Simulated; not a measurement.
# YTe: a line through a two-coordinate scan

How does the energy of YTe (Fm-3m, No. 225; 2 atoms in the cell) vary with volume per atom, at c/a of the conventional cell = 1.000?

Method: DFT PBEsol, scalar-relativistic, plane waves, PAW.

18 further runs of the same task are left out: 18 set aside as unsound or not needed.

## (1) Starting point

The structure is cubic, space group Fm-3m (No. 225). The conventional cell has a = 6.080 Å, b = 6.080 Å, c = 6.080 Å, α = 90.00°, β = 90.00°, γ = 90.00°. Y (site symmetry m-3m) is surrounded by 6 Te at 3.04 Å. Around Te (site symmetry m-3m) lie 6 Y at 3.04 Å.

Coordinates:

```cif
data_structure
_symmetry_space_group_name_H-M 'Fm-3m'
_symmetry_Int_Tables_number 225
_cell_length_a 6.0796
_cell_length_b 6.0796
_cell_length_c 6.0796
_cell_angle_alpha 90.000
_cell_angle_beta 90.000
_cell_angle_gamma 90.000
_cell_volume 224.71
loop_
_atom_site_label
_atom_site_type_symbol
_atom_site_symmetry_multiplicity
_atom_site_Wyckoff_symbol
_atom_site_fract_x
_atom_site_fract_y
_atom_site_fract_z
_atom_site_occupancy
Y1 Y 4 a 0.00000 0.00000 0.00000 1
Te1 Te 4 b 0.50000 0.00000 0.00000 1
```

It is the result of an earlier relaxation at this level (volume 28.09 Å³/atom; gap on the mesh: none (metal)).

## (2) What is varied

The energy is mapped over volume and the cell's shape.

The axes are (1) volume per atom: 7 values from 25.84 to 30.34 Å³; (2) c/a of the conventional cell: 7 values from 0.834 to 1.200.

Nothing else is relaxed (symmetry fixes all fractional coordinates). Energies count from the relaxed crystal. Points are written as (first, second).

## (3) The run at (25.84 Å³, 1.000)

input.yaml reads:

```yaml
crystal:
  lattice:
    - [0.0, 2.9564829178, 2.9564829178]
    - [2.9564829178, 0.0, 2.9564829178]
    - [2.9564829178, 2.9564829178, 0.0]
  atoms:
    - { symbol: "Y", position: [0.0, 0.0, 0.0] }
    - { symbol: Te, position: [0.5, 0.5, 0.5] }
basis:
  ecutwfc: 420
kpoints:
  mp_grid: { grid: [14, 14, 14] }
hamiltonian:
  xc: pbesol
scf:
  occupations: { method: gaussian, width: 0.15 }
output:
  forces: true
  stress: true
  eigenvalues: true
```

Launch:

```bash
> dft run input.yaml --threads 1 --pin off --max-ram 2048MiB --backend cpu --events-out ev --progress --plain --runs-dir out
```

The log of the run, shortened:

```text
Warning: RAYON_NUM_THREADS=1 ignored (pool sized by the plan → 1); use --threads N
[...]
Pseudopotentials: kind: paw
Pseudopotential: Y, paw, valence charge 11, recommended cutoff 420 eV (normal), Y.paw
Pseudopotential: Te, paw, valence charge 16, recommended cutoff 420 eV (normal), Te.paw
Functional definition: PBEsol
[...]
Crystal: 2 atoms, lattice volume = 51.684 Å³
Basis set: ecut = 420 eV, 965 PW (Γ), exchange–correlation on 60×60×60 points (8 copies of the dense FFT grid, shifted against one another)
Bands: 18, of which v1, the nominal top of the filled ones, is band 14 counted from 1 (13 counted from 0)
Symmetry: 48 space group operations
Space group: Fm-3m (ITA 225), of the structure as read, at distance tolerance 3.7e-5 Å
k-points: 104 of 2744
[...]
SCF iter   1: F=—  HF=-10699.259618 eV  |F-HF|=—  |Δ(HF+E_count)|=         —  Δρ=2.71e-3  dr2=4.11e-3  ethr=1.77e-3  ⟨swp⟩=5.4  Hψ=9173  notcnv=0
[...]
SCF iter   6: F=-10699.256809 eV  HF=-10699.256809 eV  |F-HF|=4.93e-9  |Δ(HF+E_count)|=   1.91e-7  Δρ=7.59e-6  dr2=3.45e-8  ethr=3.70e-10  ⟨swp⟩=7.0  Hψ=8547  notcnv=0
[...]
SCF converged after 6 iterations
Free energy (F): -10699.256809 eV
[...]
E sigma→0 (E₀):  -10699.250303 eV
Entropy (-TS):   -0.013012 eV (-6.506 meV/atom)
Fermi energy:    13.489697 eV
[...]
--- Forces (eV/Å), atoms counted from 1 ---
  atom   1  Y     -0.00000000     0.00000000    -0.00000000
  atom   2  Te     0.00000000    -0.00000000     0.00000000
[...]
--- Stress (GPa, compression-positive) ---
        6.911373      -0.000000      -0.000000
       -0.000000       6.911373       0.000000
       -0.000000       0.000000       6.911373
  P = ⅓ Tr σ = 6.9114 GPa (69.114 kbar)
--- Band table (eV; the first three rows and the last of 104) ---
  k-point 0: bands = ["-29.8650", "-24.3481", "-24.3481", "-24.3124", "-24.3124", "-24.3124", "-9.9247", "-9.9247", "-9.9247", "-0.0985", "11.4331", "11.4331", "11.4331", "13.1531", "13.1531", "13.1531", "13.8908", "13.8908"]
[...]
```

It took 1.5 s on 1 thread of AMD EPYC 9R45 (Zen 5), shared host; peak memory 0.42 GiB.

On the map this point reads 45 meV/atom.

## (4) Grid point (27.34 Å³, 1.000)

Edit input.yaml of step 3 so:

```diff
@@ -2,5 +2,5 @@
   lattice:
-    - [0.0, 2.9564829178, 2.9564829178]
-    - [2.9564829178, 0.0, 2.9564829178]
-    - [2.9564829178, 2.9564829178, 0.0]
+    - [0.0, 3.0125401015, 3.0125401015]
+    - [3.0125401015, 0.0, 3.0125401015]
+    - [3.0125401015, 3.0125401015, 0.0]
   atoms:
@@ -20 +20,5 @@
   eigenvalues: true
+  write_density: true
+  write_potential: true
+  elf: true
+  volumetric_format: npy
```

Launch:

```bash
> dft run input.yaml --threads 1 --pin off --max-ram 2048MiB --backend cpu --events-out ev --progress --plain --runs-dir out
```

The log of the run:

```text
Warning: RAYON_NUM_THREADS=1 ignored (pool sized by the plan → 1); use --threads N
Engine: dft, x86_64-unknown-linux-gnu
Pseudopotentials: kind: paw
Pseudopotential: Y, paw, valence charge 11, recommended cutoff 420 eV (normal), Y.paw
Pseudopotential: Te, paw, valence charge 16, recommended cutoff 420 eV (normal), Te.paw
Functional definition: PBEsol
  exchange = pbesol_x
  correlation = pbesol_c
Crystal: 2 atoms, lattice volume = 54.680 Å³
Basis set: ecut = 420 eV, 1067 PW (Γ), exchange–correlation on 60×60×60 points (8 copies of the dense FFT grid, shifted against one another)
Bands: 18, of which v1, the nominal top of the filled ones, is band 14 counted from 1 (13 counted from 0)
Symmetry: 48 space group operations
Space group: Fm-3m (ITA 225), of the structure as read, at distance tolerance 3.8e-5 Å
k-points: 104 of 2744
Non-local potential: Y, projectors of the file, l = 0: 3, l = 1: 2, l = 2: 2, l = 3: 1
Non-local potential: Te, projectors of the file, l = 0: 2, l = 1: 2, l = 2: 2, l = 3: 2
PAW form: soft (Blöchl's): semilocal exchange-correlation on the pseudo side does not see the compensation charge
PAW frozen core: Y, regenerated for the run's functional, and the local potential with it (the file was generated under x = pbe(κ = 0.804, μ = 0.2195149727645171), c = pbe(β = 0.06672455060314922))
PAW frozen core: Te, regenerated for the run's functional, and the local potential with it (the file was generated under x = pbe(κ = 0.804, μ = 0.2195149727645171), c = pbe(β = 0.06672455060314922))
PAW one-centre angular grid: Y, 590 points (default); XC on 64 Gauss nodes
PAW one-centre angular grid: Te, 590 points (default); XC on 64 Gauss nodes
Initial density: superposition of atomic densities (neutral atoms: chi_scale 0, normalization atom), corrected by the library's trained network
Initial wavefunctions: pseudopotential atomic-orbital guess
Functional: x = pbesol(κ = 0.804, μ = 0.12345679012345678), c = pbesol(β = 0.046)
SCF iter   1: F=—  HF=-10699.340595 eV  |F-HF|=—  |Δ(HF+E_count)|=         —  Δρ=2.56e-3  dr2=3.91e-3  ethr=1.77e-3  ⟨swp⟩=5.5  Hψ=9139  notcnv=0
preconditioner: auto → Kerker (q_TF=auto, 2.426 Å⁻¹)  [metal: Δε(μ)=0.017 eV  Ē_g=7.804 eV  σ=0.150 eV  W_gap=0.06  n_scr=14 (ndim 8)  ℏωp=15.1 eV  f_vac=0.000  D(μ)=1.21/eV (n_scr^D=8)]
SCF iter   2: F=—  HF=-10699.338432 eV  |F-HF|=—  |Δ(HF+E_count)|=   2.16e-3  Δρ=1.58e-3  dr2=1.63e-3  ethr=1.45e-5  ⟨swp⟩=2.0  Hψ=3142  notcnv=0
SCF iter   3: F=—  HF=-10699.338086 eV  |F-HF|=—  |Δ(HF+E_count)|=   3.45e-4  Δρ=3.76e-4  dr2=6.95e-5  ethr=6.03e-6  ⟨swp⟩=2.0  Hψ=3156  notcnv=0
SCF iter   4: F=—  HF=-10699.338041 eV  |F-HF|=—  |Δ(HF+E_count)|=   4.59e-5  Δρ=1.92e-4  dr2=3.32e-5  ethr=2.57e-7  ⟨swp⟩=2.0  Hψ=3168  notcnv=0
SCF iter   5: F=—  HF=-10699.338030 eV  |F-HF|=—  |Δ(HF+E_count)|=   1.08e-5  Δρ=6.57e-5  dr2=2.96e-6  ethr=1.23e-7  ⟨swp⟩=2.1  Hψ=2452  notcnv=0
SCF iter   6: F=—  HF=-10699.338029 eV  |F-HF|=—  |Δ(HF+E_count)|=   1.03e-6  Δρ=1.56e-5  dr2=1.18e-7  ethr=1.10e-8  ⟨swp⟩=2.0  Hψ=3106  notcnv=0
SCF iter   7: F=-10699.338029 eV  HF=-10699.338029 eV  |F-HF|=2.26e-10  |Δ(HF+E_count)|=   3.58e-8  Δρ=1.06e-6  dr2=7.63e-10  ethr=3.70e-10  ⟨swp⟩=10.1  Hψ=13079  notcnv=0
SCF 1 converged in 7 iterations: F = -10699.338029 eV  dr2 = 7.63e-10
SCF converged after 7 iterations
Free energy (F): -10699.338029 eV
Harris-Foulkes:  -10699.338029 eV  (|F-HF|=2.26e-10)
Internal energy: -10699.324392 eV  (E = F + TS)
E sigma→0 (E₀):  -10699.331210 eV
Entropy (-TS):   -0.013637 eV (-6.818 meV/atom)
Fermi energy:    12.678697 eV
--- Per-component energies (eV) ---
  E_band       = -316.739390
  E_kinetic    = 490.258311
  E_local      = -1698.429541  (includes V_loc(G=0)·N_el)
  E_nonlocal   = -255.648010
  E_hartree    = 944.645229
  E_xc         = -297.616938
  E_vxc        = -305.823183  (∫ρ·V_xc dr)
  E_paw        = -7359.174405  (= ΣΔE_a)
  E_vpaw       = -436.388383  (= ΣTr[D̂ρ^β])
  E_aug_tail   = -0.000165  (compensation charges beyond the density's cutoff)
  E_ewald      = -2523.882461
  E_core_change = 0.523588  (= ΣΔE_core)
  E_smearing   = -0.013637  (= −TS)
  E_closure    = 0.000000  (closes the sum)
  Σ components = -10699.338029   (vs F -10699.338029, Δ=0.00e0)
--- Forces (eV/Å), atoms counted from 1 ---
  atom   1  Y     -0.00000000    -0.00000000    -0.00000000
  atom   2  Te     0.00000000     0.00000000     0.00000000
  max |Σ_I F_I| component: 1.79e-29 eV/Å
--- Stress (GPa, compression-positive) ---
        2.008445      -0.000000      -0.000000
       -0.000000       2.008445       0.000000
        0.000000      -0.000000       2.008445
  P = ⅓ Tr σ = 2.0084 GPa (20.084 kbar)
--- Band table (eV; the first three rows and the last of 104) ---
  k-point 0: bands = ["-30.8662", "-25.1387", "-25.1387", "-25.1078", "-25.1078", "-25.1078", "-10.9027", "-10.9027", "-10.9027", "-0.7144", "10.5307", "10.5307", "10.5307", "12.3830", "12.3830", "12.3830", "13.0436", "13.0436"]
  k-point 1: bands = ["-30.8658", "-25.1387", "-25.1387", "-25.1078", "-25.1077", "-25.1077", "-10.9114", "-10.9028", "-10.9028", "-0.6641", "10.1002", "10.3100", "10.3100", "12.4820", "12.4820", "12.5147", "13.3228", "13.3228"]
  k-point 2: bands = ["-30.8647", "-25.1388", "-25.1388", "-25.1077", "-25.1075", "-25.1075", "-10.9358", "-10.9031", "-10.9031", "-0.5188", "9.2375", "9.8558", "9.8558", "12.6696", "12.7046", "12.7046", "14.0197", "14.0197"]
  k-point 103: bands = ["-30.8569", "-25.1386", "-25.1354", "-25.1072", "-25.1065", "-25.1052", "-10.9991", "-10.9824", "-10.9562", "0.3482", "7.8338", "8.0774", "8.1357", "13.0018", "13.9918", "14.2597", "15.3746", "15.4940"]
```

Wall time 2.2 s (1 thread of AMD EPYC 9R45 (Zen 5), shared host); peak memory 0.46 GiB.

Axes a, b and c in the maps are those of this run's conventional cell (a, b, c = 6.025, 6.025, 6.025 Å).

Density in a lattice plane of the grid's cell (edges 6.03 and 6.03 Å, at 0.000 of the third edge), which holds Y and Te.

Values in e/Å³, 12 rows by 12 columns:
```
 3.14  1.89  0.34  0.19  0.47  2.26  6.52  2.25  0.47  0.19  0.34  1.89
 0.60  0.34  0.12  0.11  0.23  0.47  0.64  0.47  0.23  0.11  0.12  0.34
 0.24  0.19  0.11  0.09  0.11  0.19  0.24  0.19  0.11  0.09  0.11  0.19
 0.64  0.47  0.23  0.11  0.12  0.34  0.60  0.34  0.12  0.11  0.23  0.47
 6.52  2.26  0.47  0.19  0.34  1.89  3.14  1.89  0.34  0.19  0.47  2.25
17.56  6.52  0.64  0.24  0.60  3.14  3.12  3.14  0.60  0.24  0.64  6.52
 6.52  2.25  0.47  0.19  0.34  1.89  3.14  1.89  0.34  0.19  0.47  2.26
 0.64  0.47  0.23  0.11  0.12  0.34  0.60  0.34  0.12  0.11  0.23  0.47
 0.24  0.19  0.11  0.09  0.11  0.19  0.24  0.19  0.11  0.09  0.11  0.19
 0.60  0.34  0.12  0.11  0.23  0.47  0.64  0.47  0.23  0.11  0.12  0.34
 3.14  1.89  0.34  0.19  0.47  2.25  6.52  2.26  0.47  0.19  0.34  1.89
 3.12  3.14  0.60  0.24  0.64  6.52 17.56  6.52  0.64  0.24  0.60  3.14
```
Columns run along the first of these edges and rows up along the second, over one cell in 12 and 12 even steps from the bottom left corner. Atoms in the plane (fractional): Y at (0.00, 0.00), Y at (0.50, 0.50), Te at (0.00, 0.50), Te at (0.50, 0.00).

ELF in the same plane.

Ten even steps from '0' (0.02) to '9' (0.84):
```
789941476520002567414998
999621377643234677312699
764201367766566776310246
111111246777777764211111
443332223334443332223334
777764211111111111246777
566776310246764201367766
234677312699999621377643
002567414998789941476520
401467415996369951476410
002567414998789941476520
234677312699999621377643
566776310246764201367766
777764211111111111246777
443332223334443332223334
111111246777777764211111
764201367766566776310246
999621377643234677312699
789941476520002567414998
369951476410401467415996
```
Columns run along the first of these edges and rows up along the second, over one cell in 24 and 20 even steps from the bottom left corner. Atoms in the plane (fractional): Y at (0.00, 0.00), Y at (0.50, 0.50), Te at (0.00, 0.50), Te at (0.50, 0.00).

Both are smooth fields of the valence electrons: close to the nuclei they are not physical.

Outside the cores ELF peaks at 0.67 beside Te, off the lines to its neighbours, 1.3 Å from Te.

On the map this point reads 4.7 meV/atom.

## (5) Point (28.84 Å³, 1.000)

input.yaml reads:

```yaml
crystal:
  lattice:
    - [0.0, 3.066585274, 3.066585274]
    - [3.066585274, 0.0, 3.066585274]
    - [3.066585274, 3.066585274, 0.0]
  atoms:
    - { symbol: "Y", position: [0.0, 0.0, 0.0] }
    - { symbol: Te, position: [0.5, 0.5, 0.5] }
basis:
  ecutwfc: 420
kpoints:
  mp_grid: { grid: [14, 14, 14] }
hamiltonian:
  xc: pbesol
scf:
  occupations: { method: gaussian, width: 0.15 }
output:
  forces: true
  stress: true
  eigenvalues: true
```

Launch:

```bash
> dft run input.yaml --threads 1 --pin off --max-ram 2048MiB --backend cpu --events-out ev --progress --plain --runs-dir out
```

The log of the run, shortened:

```text
Warning: RAYON_NUM_THREADS=1 ignored (pool sized by the plan → 1); use --threads N
[...]
Pseudopotentials: kind: paw
Pseudopotential: Y, paw, valence charge 11, recommended cutoff 420 eV (normal), Y.paw
Pseudopotential: Te, paw, valence charge 16, recommended cutoff 420 eV (normal), Te.paw
Functional definition: PBEsol
[...]
Crystal: 2 atoms, lattice volume = 57.676 Å³
Basis set: ecut = 420 eV, 1139 PW (Γ), exchange–correlation on 60×60×60 points (8 copies of the dense FFT grid, shifted against one another)
Bands: 18, of which v1, the nominal top of the filled ones, is band 14 counted from 1 (13 counted from 0)
Symmetry: 48 space group operations
Space group: Fm-3m (ITA 225), of the structure as read, at distance tolerance 3.9e-5 Å
k-points: 104 of 2744
[...]
SCF iter   1: F=—  HF=-10699.341854 eV  |F-HF|=—  |Δ(HF+E_count)|=         —  Δρ=2.40e-3  dr2=3.68e-3  ethr=1.77e-3  ⟨swp⟩=6.0  Hψ=20927  notcnv=0
[...]
SCF iter   8: F=-10699.339493 eV  HF=-10699.339493 eV  |F-HF|=3.73e-9  |Δ(HF+E_count)|=   7.21e-8  Δρ=2.26e-6  dr2=2.74e-9  ethr=3.70e-10  ⟨swp⟩=8.6  Hψ=9111  notcnv=0
[...]
SCF converged after 8 iterations
Free energy (F): -10699.339493 eV
[...]
E sigma→0 (E₀):  -10699.332304 eV
Entropy (-TS):   -0.014379 eV (-7.190 meV/atom)
Fermi energy:    11.944319 eV
[...]
--- Forces (eV/Å), atoms counted from 1 ---
  atom   1  Y     -0.00000000     0.00000000    -0.00000000
  atom   2  Te     0.00000000    -0.00000000     0.00000000
[...]
--- Stress (GPa, compression-positive) ---
       -1.677058       0.000000      -0.000000
       -0.000000      -1.677058      -0.000000
        0.000000      -0.000000      -1.677058
  P = ⅓ Tr σ = -1.6771 GPa (-16.771 kbar)
--- Band table (eV; the first three rows and the last of 104) ---
  k-point 0: bands = ["-31.7788", "-25.8531", "-25.8531", "-25.8263", "-25.8263", "-25.8263", "-11.7947", "-11.7947", "-11.7947", "-1.2674", "9.7249", "9.7249", "9.7249", "11.6837", "11.6837", "11.6837", "12.2773", "12.2773", "13.2334", "17.1427", "22.1685", "22.1685"]
[...]
```

Wall time 2.3 s (1 thread of AMD EPYC 9R45 (Zen 5), shared host); peak memory 0.47 GiB.

Energy on the map's scale: 3.9 meV/atom.

## (6) The run at (29.59 Å³, 1.000)

Edit input.yaml of step 5 so:

```diff
@@ -2,5 +2,5 @@
   lattice:
-    - [0.0, 3.066585274, 3.066585274]
-    - [3.066585274, 0.0, 3.066585274]
-    - [3.066585274, 3.066585274, 0.0]
+    - [0.0, 3.0929078244, 3.0929078244]
+    - [3.0929078244, 0.0, 3.0929078244]
+    - [3.0929078244, 3.0929078244, 0.0]
   atoms:
```

Launch:

```bash
> dft run input.yaml --threads 1 --pin off --max-ram 2048MiB --backend cpu --events-out ev --progress --plain --runs-dir out
```

The log of the run, shortened:

```text
Warning: RAYON_NUM_THREADS=1 ignored (pool sized by the plan → 1); use --threads N
[...]
Pseudopotentials: kind: paw
Pseudopotential: Y, paw, valence charge 11, recommended cutoff 420 eV (normal), Y.paw
Pseudopotential: Te, paw, valence charge 16, recommended cutoff 420 eV (normal), Te.paw
Functional definition: PBEsol
[...]
Crystal: 2 atoms, lattice volume = 59.174 Å³
Basis set: ecut = 420 eV, 1139 PW (Γ), exchange–correlation on 60×60×60 points (8 copies of the dense FFT grid, shifted against one another)
Bands: 18, of which v1, the nominal top of the filled ones, is band 14 counted from 1 (13 counted from 0)
Symmetry: 48 space group operations
Space group: Fm-3m (ITA 225), of the structure as read, at distance tolerance 3.9e-5 Å
k-points: 104 of 2744
[...]
SCF iter   1: F=—  HF=-10699.319117 eV  |F-HF|=—  |Δ(HF+E_count)|=         —  Δρ=2.35e-3  dr2=3.74e-3  ethr=1.77e-3  ⟨swp⟩=6.0  Hψ=20831  notcnv=0
[...]
SCF iter   7: F=-10699.316714 eV  HF=-10699.316714 eV  |F-HF|=3.69e-8  |Δ(HF+E_count)|=   3.75e-7  Δρ=6.68e-6  dr2=3.09e-8  ethr=3.70e-10  ⟨swp⟩=7.3  Hψ=10774  notcnv=0
[...]
SCF converged after 7 iterations
Free energy (F): -10699.316714 eV
[...]
E sigma→0 (E₀):  -10699.309317 eV
Entropy (-TS):   -0.014795 eV (-7.397 meV/atom)
Fermi energy:    11.602260 eV
[...]
--- Forces (eV/Å), atoms counted from 1 ---
  atom   1  Y     -0.00000000    -0.00000000     0.00000000
  atom   2  Te     0.00000000    -0.00000000     0.00000000
[...]
--- Stress (GPa, compression-positive) ---
       -3.160509       0.000000       0.000000
        0.000000      -3.160509      -0.000000
       -0.000000      -0.000000      -3.160509
  P = ⅓ Tr σ = -3.1605 GPa (-31.605 kbar)
--- Band table (eV; the first three rows and the last of 104) ---
  k-point 0: bands = ["-32.2053", "-26.1847", "-26.1847", "-26.1597", "-26.1597", "-26.1597", "-12.2119", "-12.2119", "-12.2119", "-1.5235", "9.3537", "9.3537", "9.3537", "11.3574", "11.3574", "11.3574", "11.9208", "11.9208", "12.7043", "16.7991", "21.6012", "21.6012"]
[...]
```

Wall time 2.2 s (1 thread of AMD EPYC 9R45 (Zen 5), shared host); peak memory 0.47 GiB.

On the map this point reads 15 meV/atom.

## (7) The run at (30.34 Å³, 1.000)

Edit input.yaml of step 6 so:

```diff
@@ -2,5 +2,5 @@
   lattice:
-    - [0.0, 3.0929078244, 3.0929078244]
-    - [3.0929078244, 0.0, 3.0929078244]
-    - [3.0929078244, 3.0929078244, 0.0]
+    - [0.0, 3.1187898002, 3.1187898002]
+    - [3.1187898002, 0.0, 3.1187898002]
+    - [3.1187898002, 3.1187898002, 0.0]
   atoms:
```

Launch:

```bash
> dft run input.yaml --threads 1 --pin off --max-ram 2048MiB --backend cpu --events-out ev --progress --plain --runs-dir out
```

The log of the run, shortened:

```text
Warning: RAYON_NUM_THREADS=1 ignored (pool sized by the plan → 1); use --threads N
[...]
Pseudopotentials: kind: paw
Pseudopotential: Y, paw, valence charge 11, recommended cutoff 420 eV (normal), Y.paw
Pseudopotential: Te, paw, valence charge 16, recommended cutoff 420 eV (normal), Te.paw
Functional definition: PBEsol
[...]
Crystal: 2 atoms, lattice volume = 60.672 Å³
Basis set: ecut = 420 eV, 1243 PW (Γ), exchange–correlation on 60×60×60 points (8 copies of the dense FFT grid, shifted against one another)
Bands: 18, of which v1, the nominal top of the filled ones, is band 14 counted from 1 (13 counted from 0)
Symmetry: 48 space group operations
Space group: Fm-3m (ITA 225), of the structure as read, at distance tolerance 3.9e-5 Å
k-points: 104 of 2744
[...]
SCF iter   1: F=—  HF=-10699.283491 eV  |F-HF|=—  |Δ(HF+E_count)|=         —  Δρ=2.30e-3  dr2=3.79e-3  ethr=1.77e-3  ⟨swp⟩=6.1  Hψ=20864  notcnv=0
[...]
SCF iter   7: F=-10699.281013 eV  HF=-10699.281013 eV  |F-HF|=1.64e-8  |Δ(HF+E_count)|=   1.99e-8  Δρ=4.61e-6  dr2=1.30e-8  ethr=3.70e-10  ⟨swp⟩=8.0  Hψ=9613  notcnv=0
[...]
SCF converged after 7 iterations
Free energy (F): -10699.281013 eV
[...]
E sigma→0 (E₀):  -10699.273394 eV
Entropy (-TS):   -0.015238 eV (-7.619 meV/atom)
Fermi energy:    11.275281 eV
[...]
--- Forces (eV/Å), atoms counted from 1 ---
  atom   1  Y     -0.00000000    -0.00000000    -0.00000000
  atom   2  Te     0.00000000    -0.00000000    -0.00000000
[...]
--- Stress (GPa, compression-positive) ---
       -4.445373      -0.000000       0.000000
        0.000000      -4.445373      -0.000000
        0.000000      -0.000000      -4.445373
  P = ⅓ Tr σ = -4.4454 GPa (-44.454 kbar)
--- Band table (eV; the first three rows and the last of 104) ---
  k-point 0: bands = ["-32.6138", "-26.5016", "-26.5016", "-26.4782", "-26.4782", "-26.4782", "-12.6117", "-12.6117", "-12.6117", "-1.7676", "9.0014", "9.0014", "9.0014", "11.0450", "11.0450", "11.0450", "11.5803", "11.5803", "12.2024", "16.4699", "21.0587", "21.0587"]
[...]
```

Run time: 2.4 s. Hardware: 1 thread of AMD EPYC 9R45 (Zen 5), shared host; peak memory 0.47 GiB.

On the map this point reads 33 meV/atom.

## (8) The line in numbers

| volume per atom (Å³) | step | energy (meV/atom) | slope (meV/atom per Å³) | pressure (GPa) |
| --- | --- | --- | --- | --- |
| 25.84 | 3 | 45 | −43 | 6.9 |
| 26.59 | – | 19 | −27 | 4.3 |
| 27.34 | 4 | 4.7 | −13 | 2.0 |
| 28.09 | – | 0 | 0 | 0.0 |
| 28.84 | 5 | 3.9 | 10 | −1.7 |
| 29.59 | 6 | 15 | 20 | −3.2 |
| 30.34 | 7 | 33 | 28 | −4.4 |

Energies count from the relaxed crystal. Rows without a step come from runs not printed here or follow by symmetry. Slopes come from the forces (and the stress, where the cell changes), not from differences of energies.

In words: The lowest point of the line is at 28.09 Å³, 0 meV/atom from the zero. A fit to energies and slopes at the lowest point and its two neighbours puts the minimum at 28.104 Å³, with a curvature of about 15 meV/atom per (Å³)². V·d²E/dV² there is about 69 GPa, a bulk modulus under this line's constraint. The well is lopsided: two grid steps out, the energy rises by 19 meV/atom towards smaller values and 15 meV/atom towards larger ones. The highest point computed, at 25.84 Å³, lies 45 meV/atom above the lowest. This is one cut through a surface in two coordinates; it holds the lowest point sampled, which need not be a minimum. Spin-orbit coupling is left out for Te.
